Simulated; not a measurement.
# C₁₀H₆O₂: single points with varied inputs, part 2 of 2

Gaussian basis; the settings change from run to run. The steps go on from the part before.

**7. RPBE/6-31++G****

Set apart from the defaults: atoms shaken by 0.03 Å, density fitting with cc-pVTZ-jkfit.

Contents of in.yaml:

```yaml
crystal:
  periodic: [false, false, false]
  atoms:
    - {symbol: O, position_ang: [2.093121, -2.062091, -0.407904]}
    - {symbol: C, position_ang: [1.408192, -1.095829, -0.679421]}
    - {symbol: C, position_ang: [1.540295, -0.438526, -1.940789]}
    - {symbol: C, position_ang: [0.799525, 0.623059, -2.336487]}
    - {symbol: C, position_ang: [-0.196527, 1.165209, -1.438619]}
    - {symbol: O, position_ang: [-0.844756, 2.169515, -1.840425]}
    - {symbol: C, position_ang: [-0.446856, 0.548973, -0.138372]}
    - {symbol: C, position_ang: [-1.422227, 1.068409, 0.750869]}
    - {symbol: C, position_ang: [-1.523503, 0.443586, 1.942543]}
    - {symbol: C, position_ang: [-0.795456, -0.628353, 2.296876]}
    - {symbol: C, position_ang: [0.158352, -1.147422, 1.537530]}
    - {symbol: C, position_ang: [0.378670, -0.474307, 0.269104]}
    - {symbol: H, position_ang: [2.293586, -0.869675, -2.651325]}
    - {symbol: H, position_ang: [0.915829, 1.127006, -3.310114]}
    - {symbol: H, position_ang: [-1.997690, 1.874984, 0.402782]}
    - {symbol: H, position_ang: [-2.298550, 0.824312, 2.627418]}
    - {symbol: H, position_ang: [-0.967738, -1.096653, 3.354423]}
    - {symbol: H, position_ang: [0.853940, -2.004979, 1.786319]}
basis:
  gaussian: {orbitals: "6-31++G**", fitting: {mean_field: cc-pVTZ-jkfit}}
hamiltonian: {xc: {name: RPBE}}
output: {forces: true}
```

Launch:

```sh
$ dft run in.yaml --threads 5 --pin off --events-out ev --progress --plain --max-ram 66560MiB --backend cpu
```

What it wrote, cut to the lines that bear on the results:

```text
Functional definition: RPBE
  name "RPBE"
  cite "Hammer, Hansen & Nørskov, Phys. Rev. B 59, 7413 (1999) doi:10.1103/PhysRevB.59.7413"
  cite "Perdew, Burke & Ernzerhof, Phys. Rev. Lett. 77, 3865 (1996) doi:10.1103/PhysRevLett.77.3865"
[...]
1128 factors; integrals over basis functions are off by at most 1.3e-1 eV
[...]
mean field -14562.19919172 eV, -535.1509496825 hartree, gradient 7.6e-5 eV, S^2 0.000000; 0 other end points of the search recorded, 0 dependent functions left out
[...]
reference -14562.19928730 eV, -535.1509531952 hartree; 41, 41 occupied and 223, 223 virtual orbitals, 1128 factors
Total energy: -14562.19928730 eV, -535.1509531952 hartree
Atom 0 at     2.093121    -2.062091    -0.407904 Å, force     1.091114    -1.821084     0.801808 eV/Å
Atom 1 at     1.408192    -1.095829    -0.679421 Å, force    -1.557008     1.533302     1.137067 eV/Å
[...]
Atom 8 at    -1.523503     0.443586     1.942543 Å, force    -3.365029     2.382024     1.525082 eV/Å
Atom 9 at    -0.795456    -0.628353     2.296876 Å, force    -0.673078    -2.595243     5.574278 eV/Å
Atom 10 at     0.158352    -1.147422     1.537530 Å, force     3.590761    -1.032674    -3.247074 eV/Å
Atom 11 at     0.378670    -0.474307     0.269104 Å, force     1.022623    -2.952739     0.944112 eV/Å
Atom 12 at     2.293586    -0.869675    -2.651325 Å, force    -0.412833     0.215641     0.583535 eV/Å
Atom 13 at     0.915829     1.127006    -3.310114 Å, force    -0.017440    -0.186859     0.252629 eV/Å
Atom 14 at    -1.997690     1.874984     0.402782 Å, force    -1.034904     1.285142    -0.217571 eV/Å
Atom 15 at    -2.298550     0.824312     2.627418 Å, force     0.175233    -0.132445     0.092078 eV/Å
Atom 16 at    -0.967738    -1.096653     3.354423 Å, force     0.126441     0.754938    -1.680831 eV/Å
Atom 17 at     0.853940    -2.004979     1.786319 Å, force    -0.904675     0.833009    -0.097887 eV/Å
Dipole moment:    -0.119560    -0.041120     0.253682 e Å
```

Run time: 5.5 s. Hardware: 5 threads of AMD EPYC 7R13, shared host.

Largest force 6.186 eV/Å, dipole 1.36 D.

**8. SVWN5/6-31++G****

Options: high accuracy.

Contents of in.yaml:

```yaml
crystal:
  periodic: [false, false, false]
  atoms:
    - {symbol: O, position_ang: [2.095058, -2.037444, -0.384124]}
    - {symbol: C, position_ang: [1.396404, -1.091319, -0.682791]}
    - {symbol: C, position_ang: [1.547283, -0.434306, -1.995578]}
    - {symbol: C, position_ang: [0.797897, 0.607913, -2.358214]}
    - {symbol: C, position_ang: [-0.235696, 1.178181, -1.472594]}
    - {symbol: O, position_ang: [-0.900407, 2.126979, -1.833728]}
    - {symbol: C, position_ang: [-0.417520, 0.544828, -0.144221]}
    - {symbol: C, position_ang: [-1.377371, 1.044247, 0.726563]}
    - {symbol: C, position_ang: [-1.553535, 0.458717, 1.968068]}
    - {symbol: C, position_ang: [-0.772513, -0.627924, 2.345989]}
    - {symbol: C, position_ang: [0.185599, -1.130170, 1.482872]}
    - {symbol: C, position_ang: [0.367329, -0.546902, 0.235563]}
    - {symbol: H, position_ang: [2.307829, -0.856284, -2.643622]}
    - {symbol: H, position_ang: [0.905826, 1.093487, -3.322078]}
    - {symbol: H, position_ang: [-1.973233, 1.891436, 0.409081]}
    - {symbol: H, position_ang: [-2.302541, 0.848516, 2.647563]}
    - {symbol: H, position_ang: [-0.914275, -1.083120, 3.319318]}
    - {symbol: H, position_ang: [0.806366, -1.975539, 1.754132]}
basis:
  gaussian: {orbitals: "6-31++G**"}
hamiltonian: {xc: {name: SVWN5}}
accuracy: high
```

Launched as before.

What it wrote:

```text
Functional definition: SVWN5
  name "SVWN5"
  cite "Dirac, Proc. Camb. Phil. Soc. 26, 376 (1930) doi:10.1017/S0305004100016108"
  cite "Slater, Phys. Rev. 81, 385 (1951) doi:10.1103/PhysRev.81.385"
  cite "Vosko, Wilk & Nusair, Can. J. Phys. 58, 1200 (1980) doi:10.1139/p80-159"
  exchange = slater_x
  correlation = vwn5_c
5610 factors; integrals over basis functions are off by at most 9.9e-9 eV
mean field evaluation 1: about -14416.0919 eV, gradient 9.2e1 eV
mean field evaluation 2: about -14392.3631 eV, gradient 1.3e2 eV
mean field evaluation 4: about -14437.2793 eV, gradient 2.0e1 eV
mean field evaluation 8: about -14438.0988 eV, gradient 2.1e-1 eV
mean field evaluation 16: about -14438.0843 eV, gradient 1.7e-4 eV
mean field -14438.08428260 eV, -530.5898109006 hartree, gradient 6.2e-8 eV, S^2 0.000000; 0 other end points of the search recorded, 0 dependent functions left out
reference -14438.08429048 eV, -530.5898111902 hartree; 41, 41 occupied and 223, 223 virtual orbitals, 5610 factors
Total energy: -14438.08429048 eV, -530.5898111902 hartree
```

Wall time 25 s (5 threads of AMD EPYC 7R13, shared host); peak memory 1.9 GiB.

**9. LC-wPBE/6-31++G****

in.yaml, as its differences from that of step 8:

```diff
@@ -23,3 +23,3 @@
   gaussian: {orbitals: "6-31++G**"}
-hamiltonian: {xc: {name: SVWN5}}
-accuracy: high
+hamiltonian: {xc: {name: LC-wPBE}}
+output: {forces: true}
```

Launched as before.

What it wrote, cut to the lines that bear on the results:

```text
Functional definition: LC-wPBE
  name "LC-wPBE"
  cite "Vydrov & Scuseria, J. Chem. Phys. 125, 234109 (2006) doi:10.1063/1.2409292"
  cite "Heyd & Scuseria, J. Chem. Phys. 120, 7274 (2004) doi:10.1063/1.1668634"
  cite "Ernzerhof & Perdew, J. Chem. Phys. 109, 3313 (1998) doi:10.1063/1.476928"
  cite "Perdew, Burke & Ernzerhof, Phys. Rev. Lett. 77, 3865 (1996) doi:10.1103/PhysRevLett.77.3865"
  parent pbe
[...]
2564 factors; their error is unknown
903 factors; integrals over basis functions are off by at most 2.5e-5 eV
[...]
mean field -14551.45373071 eV, -534.7560612738 hartree, gradient 7.3e-5 eV, S^2 0.000000; 0 other end points of the search recorded, 0 dependent functions left out
[...]
reference -14551.45373072 eV, -534.7560612744 hartree; 41, 41 occupied and 223, 223 virtual orbitals, 2564 factors
Total energy: -14551.45373072 eV, -534.7560612744 hartree
[...]
Atom 8 at    -1.553535     0.458717     1.968068 Å, force     0.003013    -0.039435     0.058038 eV/Å
Atom 9 at    -0.772513    -0.627924     2.345989 Å, force    -0.051597     0.035964     0.031975 eV/Å
Atom 10 at     0.185599    -1.130170     1.482872 Å, force     0.041215    -0.003346    -0.065544 eV/Å
Atom 11 at     0.367329    -0.546902     0.235563 Å, force    -0.174357     0.089743     0.159317 eV/Å
Atom 12 at     2.307829    -0.856284    -2.643622 Å, force     0.030340    -0.008867    -0.038402 eV/Å
Atom 13 at     0.905826     1.093487    -3.322078 Å, force     0.015090     0.012258    -0.045621 eV/Å
Atom 14 at    -1.973233     1.891436     0.409081 Å, force    -0.046571     0.061267    -0.017056 eV/Å
Atom 15 at    -2.302541     0.848516     2.647563 Å, force    -0.049454     0.026726     0.042985 eV/Å
Atom 16 at    -0.914275    -1.083120     3.319318 Å, force    -0.007795    -0.030969     0.063114 eV/Å
Atom 17 at     0.806366    -1.975539     1.754132 Å, force     0.041886    -0.061482     0.025645 eV/Å
Dipole moment:    -0.133450    -0.009892     0.247348 e Å
```

Run time: 16 s. Hardware: 5 threads of AMD EPYC 7R13, shared host.

Largest force 0.357 eV/Å, dipole 1.35 D.

**10. CCSD(T)/def2-SVPD**

This run has charge +1, multiplicity 2, restricted open-shell orbitals, high accuracy, the search for lower states set to off.

in.yaml, as its differences from that of step 9:

```diff
@@ -22,4 +22,8 @@
 basis:
-  gaussian: {orbitals: "6-31++G**"}
-hamiltonian: {xc: {name: LC-wPBE}}
-output: {forces: true}
+  gaussian: {orbitals: def2-SVPD}
+total_charge: 1
+magnetization: {spin_polarized: false, initial_magnetization: 1}
+hamiltonian: {xc: {name: HF}}
+correlation: {method: ccsd_t}
+accuracy: high
+scf: {lower_state_search: off}
```

Launch:

```sh
$ dft run in.yaml --threads 5 --pin off --events-out ev --progress --plain --max-ram 66560MiB --backend cuda --devices 0, --max-vram 37GiB
```

What it wrote, cut to the lines that bear on the results:

```text
Functional definition: HF
  name "HF"
  cite "Fock, Z. Phys. 61, 126 (1930) doi:10.1007/BF01340294"
  parent pbe
[...]
5951 factors; integrals over basis functions are off by at most 4.2e-9 eV
[...]
mean field -14454.51649151 eV, -531.1936834396 hartree, gradient 1.6e-8 eV, S^2 0.750000; 0 other end points of the search recorded, 0 dependent functions left out
12 core orbitals not correlated: weight in the atoms' cores, before any rotation towards them, 1.000 or more for the frozen orbitals, at most 0.000 for the correlated occupied ones
reference -14454.51649151 eV, -531.1936834396 hartree; 29, 28 occupied and 253, 254 virtual orbitals, 5951 factors
second order -44.95535444 eV of doubles, -0.12937518 eV of singles
cycle   1  -44.55047370 eV  change    5.4e-1 eV  update   1.9e-1
[...]
cycle  46  -46.26353262 eV  change    1.1e-9 eV  update   6.8e-9
perturbative correction -2.23531596 eV, -0.0821463463 hartree
Total energy: -14503.01534009 eV, -532.9759832514 hartree
Checks for a lower state left out: stability, starts, cluster_reference, orbital_swaps, neighbouring_geometries, increment
```

Wall time 8.2 min (1 × H100 (card shared with other runs) with 5 threads of AMD EPYC 7R13, shared host); peak host memory 2.7 GiB.

T1 0.017.

**11. The runs in one table**

```tsv
level	charge	multiplicity	geometry	functions	energy (eV)	time
wB97M-V/aug-cc-pVTZ	0	1	relaxed	690	-14561.613	40 s
B97/pcseg-2	0	1	shaken	444	-14549.735	21 s
PBE-QIDH/pcseg-2	1	2	shaken	444	-14532.439	73 s
MP2/cc-pVTZ	-1	2	relaxed	444	-14533.333	41 s
HSE06/ANO-RCC-VTZP	0	1	relaxed, point charge	444	-14557.200	31 s
RPBE/6-31++G**	0	1	shaken	264	-14562.199	5.5 s
SVWN5/6-31++G**	0	1	relaxed	264	-14438.084	25 s
LC-wPBE/6-31++G**	0	1	relaxed	264	-14551.454	16 s
CCSD(T)/def2-SVPD	1	2	relaxed	294	-14503.015	8.2 min
```

**12. Results**

This closing draws on all 2 parts.

| quantity | value |
| --- | --- |
| runs | 9 |
| quickest | RPBE/6-31++G**, 5.5 s |
| slowest | CCSD(T)/def2-SVPD, 8.2 min |
| spread of total energies, same state and geometry | 123.5 eV |
| dipole, same state and geometry | 1.31 to 1.35 D |

What this shows: CCSD(T)/def2-SVPD took 88 times as long as RPBE/6-31++G**. The jobs differ in tasks and options as well as level. The totals spread over 124 eV; they can't be compared across methods or bases. At the PBE0-D4/def2-TZVP geometry and in the same state, runs without warnings or point charges leave forces up to 0.42 eV/Å (wB97M-V/aug-cc-pVTZ), against 20.7 eV/Å where the atoms were moved.
